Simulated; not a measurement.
# Te (P3_121): how far a G0W0 gap depends on its settings

How well converged is a G0W0 gap of Te (database structure)?

Code: an electronic-structure code. G0W0, plane waves. Computed at 0 K without zero-point motion; spin polarisation is off.

1 further run of the same task is left out (it didn't finish).

**1. The structure to begin with**

The cell was relaxed beforehand with r2SCAN+rVV10.

The symmetry is P3_121 (No. 152, trigonal); conventional cell a = 4.471 Å, c = 5.949 Å, 34.33 Å³ an atom. Te has 2 Te at 2.85 Å.

As a file:

```
Te
1.0
     4.47126    0.00000    0.00000
    -2.23563    3.87222    0.00000
     0.00000    0.00000    5.94875
Te
3
Direct
  0.26419 0.00000 0.33333
  0.00000 0.26419 0.66667
  0.73581 0.73581 0.00000
```

**2. From PBE, 15 empty bands, 60 eV**

The input, input.yaml:

```yaml
crystal:
  lattice:
    - [4.471257727, 0.0, 0.0]
    - [-2.2356288635, 3.8722227785, 0.0]
    - [0.0, 0.0, 5.9487470213]
  atoms:
    - { symbol: Te, position: [0.2641920653, 0.0, 0.3333333333] }
    - { symbol: Te, position: [0.0, 0.2641920653, 0.6666666667] }
    - { symbol: Te, position: [0.7358079347, 0.7358079347, 0.0] }
kpoints:
  mp_grid: { grid: [3, 3, 2] }
hamiltonian:
  xc: pbe
scf:
  occupations: { method: fixed }
gw:
  n_empty_bands: 15
  ecut_chi: 60
  qp_bands: [v1, c1]
  qp_kpoints: band_edges
  screening: { model: contour_deformation }
```

Started as:

```console
$ dft run input.yaml --threads 4 --pin off --max-ram 5529MiB --backend cpu --events-out ev --progress --plain --runs-dir out
```

The log of the run:

```text
Warning: RAYON_NUM_THREADS=4 ignored (pool sized by the plan → 4); use --threads N
Engine: dft, aarch64-unknown-linux-gnu
Pseudopotentials: kind: paw
Pseudopotential: Te, paw, valence charge 16, recommended cutoff 420 eV (normal), Te.paw
Functional definition: PBE
  parameter kappa = 0.804
  parameter beta = 0.06672455060314922
  exchange = pbe_x(kappa = kappa, mu = beta*pi^2/3)
  correlation = pbe_c(beta = beta)
Crystal: 3 atoms, lattice volume = 102.995 Å³
Basis set: ecut = 420 eV, 2041 PW (Γ)
Bands: 29, of which v1, the nominal top of the filled ones, is band 24 counted from 1 (23 counted from 0)
Symmetry: 6 space group operations
Space group: P3121 (ITA 152), of the structure as read, at distance tolerance 4.7e-5 Å
k-points: 6 of 18 (time reversal used)
Non-local potential: Te, projectors of the file, l = 0: 2, l = 1: 2, l = 2: 2, l = 3: 2
PAW form: soft (Blöchl's): semilocal exchange-correlation on the pseudo side does not see the compensation charge
PAW one-centre angular grid: Te, 590 points (default); XC on 64 Gauss nodes
Initial density: superposition of atomic densities (neutral atoms: chi_scale 0, normalization atom), corrected by the library's trained network
Initial wavefunctions: pseudopotential atomic-orbital guess
Functional: x = pbe(κ = 0.804, μ = 0.2195149727645171), c = pbe(β = 0.06672455060314922)
SCF iter   1: F=—  HF=-20939.695456 eV  |F-HF|=—  |Δ(HF+E_count)|=         —  Δρ=2.56e-3  dr2=5.35e-3  ethr=1.77e-3  ⟨swp⟩=4.8  Hψ=648  notcnv=0  defer=15
preconditioner: auto → Resta (q_TF=auto, 2.402 Å⁻¹)  ε∞=4.2  [insulator: Δε(μ)=0.187 eV  Ē_g=8.664 eV  n_scr=22 (ndim 8)  ℏωp=15.5 eV  f_vac=0.029  ε∞_Penn≈4.2]
SCF iter   2: F=—  HF=-20939.693137 eV  |F-HF|=—  |Δ(HF+E_count)|=   2.32e-3  Δρ=1.42e-3  dr2=1.58e-3  ethr=1.12e-5  ⟨swp⟩=2.0  Hψ=379  notcnv=0  defer=17
SCF iter   3: F=—  HF=-20939.693573 eV  |F-HF|=—  |Δ(HF+E_count)|=   4.36e-4  Δρ=4.13e-4  dr2=1.46e-4  ethr=3.29e-6  ⟨swp⟩=3.0  Hψ=326  notcnv=0  defer=16
SCF iter   4: F=—  HF=-20939.693584 eV  |F-HF|=—  |Δ(HF+E_count)|=   1.06e-5  Δρ=1.25e-4  dr2=1.16e-5  ethr=3.04e-7  ⟨swp⟩=3.0  Hψ=312  notcnv=0  defer=14
SCF iter   5: F=—  HF=-20939.693588 eV  |F-HF|=—  |Δ(HF+E_count)|=   4.08e-6  Δρ=1.98e-5  dr2=3.95e-7  ethr=2.43e-8  ⟨swp⟩=2.0  Hψ=312  notcnv=0  defer=12
SCF iter   6: F=-20939.693588 eV  HF=-20939.693588 eV  |F-HF|=2.08e-8  |Δ(HF+E_count)|=   6.19e-7  Δρ=6.02e-6  dr2=3.31e-8  ethr=2.08e-10  ⟨swp⟩=9.5  Hψ=752  notcnv=0
SCF 1 converged in 6 iterations: F = -20939.693588 eV  dr2 = 3.31e-8
NSCF: frozen V_eff on 6 k-points
G₀W₀ screening: q 1/6
G₀W₀ screening: q 2/6 (q-point 3)
G₀W₀ screening: q 3/6 (q-point 4)
G₀W₀ screening: q 4/6 (q-point 5)
G₀W₀ screening: q 5/6 (q-point 6)
G₀W₀ screening: q 6/6 (q-point 2)
G₀W₀ self-energy: k 1/4
G₀W₀ self-energy: k 2/4
G₀W₀ self-energy: k 3/4
G₀W₀ self-energy: k 4/4
NSCF: frozen V_eff on 1 k-points
NSCF: frozen V_eff on 1 k-points
SCF converged after 6 iterations
Free energy (F): -20939.693588 eV
Harris-Foulkes:  -20939.693588 eV  (|F-HF|=2.08e-8)
Internal energy: -20939.693588 eV  (E = F + TS)
E sigma→0 (E₀):  -20939.693588 eV
Fermi energy:    8.578942 eV
--- Per-component energies (eV) ---
  E_band       = -804.635815
  E_kinetic    = 540.545449
  E_local      = -3870.885905  (includes V_loc(G=0)·N_el)
  E_nonlocal   = -931.153161
  E_hartree    = 2453.346794
  E_xc         = -372.266396
  E_vxc        = -311.437818  (∫ρ·V_xc dr)
  E_paw        = -13986.084924  (= ΣΔE_a)
  E_vpaw       = -1138.407642  (= ΣTr[D̂ρ^β])
  E_aug_tail   = -0.000566  (compensation charges beyond the density's cutoff)
  E_ewald      = -4773.194880
  E_smearing   = -0.000000  (= −TS)
  E_closure    = 0.000000  (closes the sum)
  Σ components = -20939.693588   (vs F -20939.693588, Δ=0.00e0)
--- Band table (eV; the first three rows and the last of 6) ---
  k-point 0: bands = ["-28.7865", "-28.7865", "-28.7356", "-28.7332", "-28.7332", "-28.6615", "-28.5709", "-28.5661", "-28.5661", "-28.5371", "-28.5356", "-28.5356", "-28.5064", "-28.4790", "-28.4790", "-4.9768", "-1.6997", "-1.6997", "5.5425", "5.8118", "5.8118", "6.9664", "6.9664", "7.8514", "9.6124", "9.6124", "10.2349", "13.5935", "13.5935"]
  k-point 1: bands = ["-28.8100", "-28.7460", "-28.7460", "-28.7428", "-28.6985", "-28.6985", "-28.5710", "-28.5710", "-28.5598", "-28.5382", "-28.5357", "-28.5357", "-28.4900", "-28.4900", "-28.4792", "-4.0936", "-4.0936", "0.3852", "4.6053", "5.9518", "5.9518", "7.2861", "7.5597", "7.5597", "9.1233", "9.1768", "9.1768", "12.6677", "13.9582"]
  k-point 2: bands = ["-28.7852", "-28.7835", "-28.7359", "-28.7325", "-28.7317", "-28.6627", "-28.5732", "-28.5651", "-28.5642", "-28.5389", "-28.5367", "-28.5333", "-28.5165", "-28.4791", "-28.4721", "-4.3358", "-2.0714", "-1.5366", "3.7982", "4.4305", "5.0648", "6.2637", "7.5790", "7.7851", "9.5030", "9.6733", "11.3607", "12.0382", "14.5591"]
  k-point 5: bands = ["-28.8088", "-28.7445", "-28.7445", "-28.7400", "-28.6974", "-28.6974", "-28.5720", "-28.5720", "-28.5580", "-28.5423", "-28.5336", "-28.5336", "-28.5005", "-28.5005", "-28.4646", "-3.2120", "-3.2120", "-1.3944", "3.4688", "3.6656", "3.6656", "7.5748", "8.5789", "8.5789", "8.7526", "10.0095", "10.0095", "14.5028", "15.1410"]
--- G₀W₀: contour deformation, 8 samples at zero and on the imaginary axis and 1 off it, 18 q-points, 15 empty bands' worth ---
  eigenvalues of the whole cell's RPA ε∞ on this k-mesh (on a slab, of 1 + 4πα/V) = 74.9681, 2312.1909, 2312.1909; static W/v taken at q = 0 is -0.001341
  gw.qp_kpoints: band_edges: 4 of 6 stored k-points solved, in 1 pass; an edge of the gap read off the rows below is read off those points alone
    valence top: of the k-points left out ik 3 came nearest to being solved in a further pass, in band 24 (counted from 1, as in the quasiparticle table): it holds the edge there only if its correction is more favourable than any solved in that band by at least 1.001 eV; those differ by 0.158 eV
    conduction bottom: of the k-points left out ik 3 came nearest to being solved in a further pass, in band 25 (counted from 1, as in the quasiparticle table): it holds the edge there only if its correction is more favourable than any solved in that band by at least 1.197 eV; those differ by 0.111 eV
    ik  band        ε_KS         Σx   Σc(E_QP)       V_xc       Z   E_QP_lin       E_QP  E_QP is
     0    24      7.8514   -15.5548     2.7162   -13.5280  0.7216     8.5229     8.5408  root
     0    25      9.6124   -10.5684    -2.5622   -14.2434  0.7271    10.7272    10.7252  root
     1    24      7.5597   -15.5375     2.6594   -13.5546  0.7186     8.2170     8.2361  root
     1    25      9.1233   -10.0650    -2.3606   -13.4275  0.7351    10.1120    10.1252  root
     2    24      7.7851   -15.6965     2.5457   -13.8784  0.7212     8.4920     8.5126  root
     2    25      9.5030   -10.0798    -2.5262   -13.6510  0.7343    10.5304    10.5480  root
     5    24      8.5789   -15.7905     2.1156   -14.5092  0.7355     9.3903     9.4133  root
     5    25      8.7526   -10.3499    -2.4535   -13.8626  0.7363     9.7907     9.8119  root
```

It took 2.9 s on 4 threads of Arm Neoverse V1, shared host; peak memory 0.34 GiB.

With 15 empty bands and 60 eV for the screening, the 3×3×2 mesh shows 0.17 eV for PBE and 0.40 eV for the quasiparticles (+0.23 eV). The renormalisation factors Z of the two edge bands lie between 0.72 and 0.74.

**3. From LDA, 30 empty bands, 40 eV**

Edit input.yaml of step 2 so:

```diff
@@ -12,3 +12,3 @@
 hamiltonian:
-  xc: pbe
+  xc: lda
 scf:
@@ -16,4 +16,4 @@
 gw:
-  n_empty_bands: 15
-  ecut_chi: 60
+  n_empty_bands: 30
+  ecut_chi: 40
   qp_bands: [v1, c1]
```

Started as:

```console
$ dft run input.yaml --threads 4 --pin off --max-ram 5529MiB --backend cpu --events-out ev --progress --plain --runs-dir out
```

The log of the run:

```text
Warning: RAYON_NUM_THREADS=4 ignored (pool sized by the plan → 4); use --threads N
[... 3 set-up lines as earlier in the session ...]
Functional definition: SPW92
  exchange = slater_x
  correlation = pw_c
Crystal: 3 atoms, lattice volume = 102.995 Å³
Basis set: ecut = 420 eV, 2041 PW (Γ)
Bands: 29, of which v1, the nominal top of the filled ones, is band 24 counted from 1 (23 counted from 0)
[... 2 set-up lines as earlier in the session ...]
k-points: 6 of 18 (time reversal used)
[... 2 set-up lines as earlier in the session ...]
PAW frozen core: Te, regenerated for the run's functional, and the local potential with it (the file was generated under x = pbe(κ = 0.804, μ = 0.2195149727645171), c = pbe(β = 0.06672455060314922))
[... 3 set-up lines as earlier in the session ...]
Functional: x = slater, c = lda
SCF iter   1: F=—  HF=-20481.344048 eV  |F-HF|=—  |Δ(HF+E_count)|=         —  Δρ=4.44e-3  dr2=9.40e-3  ethr=1.77e-3  ⟨swp⟩=4.8  Hψ=642  notcnv=0  defer=14
preconditioner: auto → Resta (q_TF=auto, 2.402 Å⁻¹)  ε∞=4.2  [insulator: Δε(μ)=0.126 eV  Ē_g=8.647 eV  n_scr=22 (ndim 8)  ℏωp=15.5 eV  f_vac=0.029  ε∞_Penn≈4.2]
SCF iter   2: F=—  HF=-20481.338215 eV  |F-HF|=—  |Δ(HF+E_count)|=   5.83e-3  Δρ=2.44e-3  dr2=3.07e-3  ethr=1.96e-5  ⟨swp⟩=2.0  Hψ=272  notcnv=0  defer=16
SCF iter   3: F=—  HF=-20481.337201 eV  |F-HF|=—  |Δ(HF+E_count)|=   1.01e-3  Δρ=3.47e-4  dr2=1.17e-4  ethr=6.39e-6  ⟨swp⟩=2.0  Hψ=326  notcnv=0  defer=16
SCF iter   4: F=—  HF=-20481.337139 eV  |F-HF|=—  |Δ(HF+E_count)|=   6.22e-5  Δρ=9.28e-5  dr2=8.02e-6  ethr=2.43e-7  ⟨swp⟩=2.0  Hψ=312  notcnv=0  defer=16
SCF iter   5: F=—  HF=-20481.337138 eV  |F-HF|=—  |Δ(HF+E_count)|=   5.67e-7  Δρ=3.69e-5  dr2=1.47e-6  ethr=1.67e-8  ⟨swp⟩=2.3  Hψ=315  notcnv=0  defer=12
SCF iter   6: F=—  HF=-20481.337138 eV  |F-HF|=—  |Δ(HF+E_count)|=   2.89e-7  Δρ=9.89e-6  dr2=1.14e-7  ethr=3.06e-9  ⟨swp⟩=1.7  Hψ=181  notcnv=0  defer=12
SCF iter   7: F=-20481.337138 eV  HF=-20481.337138 eV  |F-HF|=4.02e-9  |Δ(HF+E_count)|=   2.26e-8  Δρ=2.35e-6  dr2=4.27e-9  ethr=2.08e-10  ⟨swp⟩=9.3  Hψ=721  notcnv=0
SCF 1 converged in 7 iterations: F = -20481.337138 eV  dr2 = 4.27e-9
NSCF: frozen V_eff on 6 k-points
G₀W₀ screening: q 1/6
G₀W₀ screening: q 2/6 (q-point 3)
G₀W₀ screening: q 3/6 (q-point 4)
G₀W₀ screening: q 4/6 (q-point 5)
G₀W₀ screening: q 5/6 (q-point 6)
G₀W₀ screening: q 6/6 (q-point 2)
G₀W₀ self-energy: k 1/4
G₀W₀ self-energy: k 2/4
G₀W₀ self-energy: k 3/4
G₀W₀ self-energy: k 4/4
NSCF: frozen V_eff on 1 k-points
NSCF: frozen V_eff on 1 k-points
SCF converged after 7 iterations
Free energy (F): -20481.337138 eV
Harris-Foulkes:  -20481.337138 eV  (|F-HF|=4.02e-9)
Internal energy: -20481.337138 eV  (E = F + TS)
E sigma→0 (E₀):  -20481.337138 eV
Fermi energy:    8.266419 eV
--- Per-component energies (eV) ---
  E_band       = -816.500362
  E_kinetic    = 543.983062
  E_local      = -3892.851630  (includes V_loc(G=0)·N_el)
  E_nonlocal   = -914.701663
  E_hartree    = 2453.491496
  E_xc         = -370.911028
  E_vxc        = -313.629462  (∫ρ·V_xc dr)
  E_paw        = -13529.187875  (= ΣΔE_a)
  E_vpaw       = -1146.288275  (= ΣTr[D̂ρ^β])
  E_aug_tail   = -0.000604  (compensation charges beyond the density's cutoff)
  E_ewald      = -4773.194880
  E_core_change = 2.035984  (= ΣΔE_core)
  E_smearing   = -0.000000  (= −TS)
  E_closure    = 0.000000  (closes the sum)
  Σ components = -20481.337138   (vs F -20481.337138, Δ=0.00e0)
--- Band table (eV; the first three rows and the last of 6) ---
  k-point 0: bands = ["-28.9784", "-28.9784", "-28.9251", "-28.9225", "-28.9225", "-28.8521", "-28.7648", "-28.7605", "-28.7605", "-28.7331", "-28.7315", "-28.7315", "-28.7053", "-28.6774", "-28.6774", "-5.3432", "-2.0926", "-2.0926", "5.2381", "5.4857", "5.4857", "6.6621", "6.6621", "7.5572", "9.2615", "9.2615", "9.8833", "13.2416", "13.2416"]
  k-point 1: bands = ["-29.0022", "-28.9360", "-28.9360", "-28.9319", "-28.8893", "-28.8893", "-28.7651", "-28.7651", "-28.7541", "-28.7342", "-28.7316", "-28.7316", "-28.6883", "-28.6883", "-28.6778", "-4.4648", "-4.4648", "-0.0560", "4.3103", "5.6498", "5.6498", "7.0006", "7.2563", "7.2563", "8.7884", "8.7954", "8.7954", "12.3470", "13.6358"]
  k-point 2: bands = ["-28.9771", "-28.9753", "-28.9253", "-28.9218", "-28.9209", "-28.8532", "-28.7672", "-28.7594", "-28.7585", "-28.7348", "-28.7326", "-28.7293", "-28.7156", "-28.6776", "-28.6704", "-4.7056", "-2.4623", "-1.9363", "3.4911", "4.1178", "4.7605", "5.9432", "7.2717", "7.4854", "9.1429", "9.3100", "11.0039", "11.6693", "14.1716"]
  k-point 5: bands = ["-29.0010", "-28.9344", "-28.9344", "-28.9290", "-28.8881", "-28.8881", "-28.7662", "-28.7662", "-28.7522", "-28.7383", "-28.7295", "-28.7295", "-28.6991", "-28.6991", "-28.6630", "-3.5916", "-3.5916", "-1.7953", "3.1627", "3.3524", "3.3524", "7.2821", "8.2664", "8.2664", "8.3747", "9.6630", "9.6630", "14.1333", "14.7603"]
--- G₀W₀: contour deformation, 8 samples at zero and on the imaginary axis and 1 off it, 18 q-points, 30 empty bands' worth ---
  eigenvalues of the whole cell's RPA ε∞ on this k-mesh (on a slab, of 1 + 4πα/V) = 90.7676, 9215.2853, 9215.2853; static W/v taken at q = 0 is -0.002309
  bands read: the sum over 54 bands ends inside a degenerate multiplet in 1 slot, whose members it reads at an even weight; the widest, k=0: bands 54 to 55 (counted from 1) at 1/2 each
  gw.qp_kpoints: band_edges: 4 of 6 stored k-points solved, in 1 pass; an edge of the gap read off the rows below is read off those points alone
    valence top: of the k-points left out ik 3 came nearest to being solved in a further pass, in band 24 (counted from 1, as in the quasiparticle table): it holds the edge there only if its correction is more favourable than any solved in that band by at least 1.015 eV; those differ by 0.178 eV
    conduction bottom: of the k-points left out ik 3 came nearest to being solved in a further pass, in band 25 (counted from 1, as in the quasiparticle table): it holds the edge there only if its correction is more favourable than any solved in that band by at least 1.175 eV; those differ by 0.113 eV
    ik  band        ε_KS         Σx   Σc(E_QP)       V_xc       Z   E_QP_lin       E_QP  E_QP is
     0    24      7.5572   -15.5637     2.3689   -13.8646  0.7256     8.2085     8.2269  root
     0    25      9.2615   -10.6683    -2.9292   -14.6665  0.7249    10.3110    10.3305  root
     1    24      7.2563   -15.5402     2.3206   -13.8956  0.7267     7.9148     7.9322  root
     1    25      8.7884   -10.1505    -2.7308   -13.8373  0.7372     9.7210     9.7444  root
     2    24      7.4854   -15.7137     2.2133   -14.2274  0.7233     8.1892     8.2124  root
     2    25      9.1429   -10.1588    -2.8800   -14.0585  0.7316    10.1245    10.1626  root
     5    24      8.2664   -15.8169     1.7939   -14.8705  0.7320     9.0818     9.1140  root
     5    25      8.3747   -10.4290    -2.7804   -14.2781  0.7378     9.4073     9.4434  root
```

Run time: 3.2 s. Hardware: 4 threads of Arm Neoverse V1, shared host; peak memory 0.38 GiB.

On its 3×3×2 mesh the gap goes from 0.11 eV (LDA) to 0.33 eV, a shift of +0.22 eV, with 30 empty bands and a screening cutoff of 40 eV. The renormalisation factors Z of the two edge bands lie between 0.72 and 0.74.

[end of part 1 of 2]
